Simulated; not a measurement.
# ZnO (P6_3mc): a vacancy on O, part 2 of 4

Aim: put a vacancy on O into a supercell of ZnO (P6_3mc) with 36 atoms, relax the atoms and find what it costs and how the neighbours respond, in several charge states.

DFT PBEsol, scalar-relativistic, plane waves, PAW. The steps go on from the part before.

## Step 8: Charge +1, atoms relaxed

The input, input.yaml:

```yaml
crystal:
  lattice:
    - [0.0, 5.5954191282, 5.213936246]
    - [-4.8457751099, -2.7977095641, 5.213936246]
    - [4.8457751098, -2.7977095642, 5.213936246]
  atoms:
    - { symbol: Zn, position: [0.2923578165, 0.6265018402, 0.6255888524], spin: 0.25 }
    - { symbol: Zn, position: [0.6113164521, 0.6108294184, 0.276539081] }
    - { symbol: Zn, position: [0.2777661407, 0.2763698786, 0.9445220398] }
    - { symbol: Zn, position: [0.2777626102, 0.9442681372, 0.2765014514] }
    - { symbol: Zn, position: [0.611233308, 0.2764307767, 0.6110169424] }
    - { symbol: Zn, position: [0.9433729981, 0.6108506523, 0.9445026014] }
    - { symbol: Zn, position: [0.9446985991, 0.2777669247, 0.2779240123] }
    - { symbol: Zn, position: [0.6111325148, 0.9441976137, 0.9443696299] }
    - { symbol: Zn, position: [0.9433231781, 0.9443320019, 0.611015344] }
    - { symbol: Zn, position: [0.2241552999, 0.5571945046, 0.2252323678] }
    - { symbol: Zn, position: [0.5399137356, 0.5722671193, 0.8756659609], spin: 0.25 }
    - { symbol: Zn, position: [0.2241451602, 0.224984258, 0.5574189076] }
    - { symbol: Zn, position: [0.238873196, 0.8725722026, 0.8732484252], spin: 0.25 }
    - { symbol: Zn, position: [0.5546769099, 0.2220061216, 0.2222341564] }
    - { symbol: Zn, position: [0.8919967394, 0.5572117997, 0.5573734792] }
    - { symbol: Zn, position: [0.8889480173, 0.2220737621, 0.8878978041] }
    - { symbol: Zn, position: [0.542547893, 0.871302702, 0.5705169754], spin: 0.25 }
    - { symbol: Zn, position: [0.8890676247, 0.8877530611, 0.2221432883] }
    - { symbol: O, position: [0.7339944777, 0.73847468, 0.4081878104] }
    - { symbol: O, position: [0.4053964573, 0.4079792419, 0.067228145] }
    - { symbol: O, position: [0.405336697, 0.0670173616, 0.4081793876] }
    - { symbol: O, position: [0.7339312884, 0.4080552955, 0.7386246298] }
    - { symbol: O, position: [0.075025989, 0.7384798012, 0.0671771667] }
    - { symbol: O, position: [0.0711642022, 0.4042031172, 0.4044117844] }
    - { symbol: O, position: [0.7369328642, 0.070000206, 0.0701644422] }
    - { symbol: O, position: [0.0749347101, 0.0670255215, 0.7386570845] }
    - { symbol: O, position: [0.3490577323, 0.682052864, 0.3570521208] }
    - { symbol: O, position: [0.6781277256, 0.6798117642, 0.0113159525] }
    - { symbol: O, position: [0.3490045261, 0.3568570833, 0.6822699066] }
    - { symbol: O, position: [0.346740074, 0.0111495433, 0.0112958686] }
    - { symbol: O, position: [0.6817302156, 0.3481464492, 0.3483446256] }
    - { symbol: O, position: [0.0237840531, 0.6820936405, 0.6822493039] }
    - { symbol: O, position: [0.015091417, 0.3481743124, 0.0149638311] }
    - { symbol: O, position: [0.6780724193, 0.0111797541, 0.6799766221] }
    - { symbol: O, position: [0.0151096522, 0.014809943, 0.3483425432] }
  host:
    lattice:
      - [3.2305167399, 0.0, 0.0]
      - [-1.6152583699, 2.7977095641, 0.0]
      - [0.0, 0.0, 5.213936246]
    atoms:
      - { symbol: Zn, position: [0.6666666667, 0.3333333333, 0.5006385768] }
      - { symbol: Zn, position: [0.3333333333, 0.6666666667, 0.0006385768] }
      - { symbol: O, position: [0.6666666667, 0.3333333333, 0.8796714232] }
      - { symbol: O, position: [0.3333333333, 0.6666666667, 0.3796714232] }
total_charge: 1
basis:
  ecutwfc: 420
  xc_grid: 2
kpoints:
  mp_grid: { grid: [2, 2, 2], shift: [0.5, 0.5, 0.5] }
hamiltonian:
  xc: pbesol
scf:
  occupations: { method: gaussian, width: 0.02 }
  lower_state_search: "off"
output:
  forces: true
  stress: false
  eigenvalues: true
  populations: true
  charged_corrections:
    defect_position: [0.40433492, 0.73766825, 0.73766825]
    epsilon: [[10.1303, 0.0, 0.0], [0.0, 10.1303, 0.0], [0.0, 0.0, 10.993]]
  write_density: true
  write_potential: true
  elf: true
  volumetric_format: npy
magnetization:
  spin_polarized: true
relax:
  adjacent_minimum: "off"
  f_tol: 0.03
  max_steps: 40
```

Launch:

```bash
$ dft run input.yaml --threads 8 --pin off --max-ram 16384MiB --backend cpu --events-out ev --progress --plain --runs-dir out
```

Standard output, cut to the lines that bear on the results:

```text
Warning: RAYON_NUM_THREADS=8 ignored (pool sized by the plan → 8); use --threads N
[...]
Pseudopotentials: kind: paw
Pseudopotential: Zn, paw, valence charge 12, recommended cutoff 420 eV (normal), Zn.paw
Pseudopotential: O, paw, valence charge 6, recommended cutoff 420 eV (normal), O.paw
Functional definition: PBEsol
[...]
Crystal: 35 atoms, lattice volume = 424.114 Å³
[...]
relax step   1: F+E_penalty+E_count = -68603.27269764 eV  Δ(F+E_penalty+E_count) = +0.000e0 eV  max|allowed force component| = 9.580e-1 eV/Å  Δτ_max = 0.0000 Å  (17 SCF iters, dr2 threshold 2.25e-5 eV, accepted)
[...]
relax step   2: F+E_penalty+E_count = -68603.49172237 eV  Δ(F+E_penalty+E_count) = -2.190e-1 eV  max|allowed force component| = 6.940e-1 eV/Å  Δτ_max = 0.0733 Å  (6 SCF iters, dr2 threshold 5.74e-5 eV, accepted)
[...]
```

## Step 9: The log goes on: V_O, charge +1, atoms relaxed at the host's cell

Output, continued, cut to the lines that bear on the results:

```text
SCF iter   1: F=—  HF=-68604.166611 eV  |F-HF|=—  |Δ(HF+E_count)|=         —  Δρ=1.53e-2 (↑6.07e-3 ↓1.53e-2)  dr2=1.19e0  dr2_m=1.50e-1  M=0.989 μB ∫|m|=1.013 μB  β_m=0.30  ethr=3.75e-4  ⟨swp⟩=1.0  Hψ=6643  notcnv=0  defer=237
[...]
spin=Collinear: Resta preconditioning applied to the charge; magnetization (m = ρ↑ − ρ↓) channel mixes plain (no charge-response kernel on spin).
[...]
  F Makov-Payne    = -68603.493195  (F + E_corr1; no measured alignment; for a localised charge, not one spread in a band: unchecked)
  no potential alignment in this run, which stands beside a crystal: run the host's input off dft write-host-input, and read the two finished runs by dft place-levels (neither reads a slab, a wire or a sheet, whose cell leaves a vacuum)
--- Band table (eV; the first three rows and the last of 8) ---
[...]
```

(Continued in part 3 of 4.)

Wall time of the runs, where recorded: PBEsol cell relaxation (4 atoms), 3.9 s; PBEsol single point (36 atoms), 8.2 s; PBEsol relaxation (3 runs, 35 atoms), 2.3 to 2.5 min each. They ran on 8 threads of Arm Neoverse V1. The times give a sense of scale, and aren't a controlled comparison. The machines were shared with other jobs. The program was a development build.
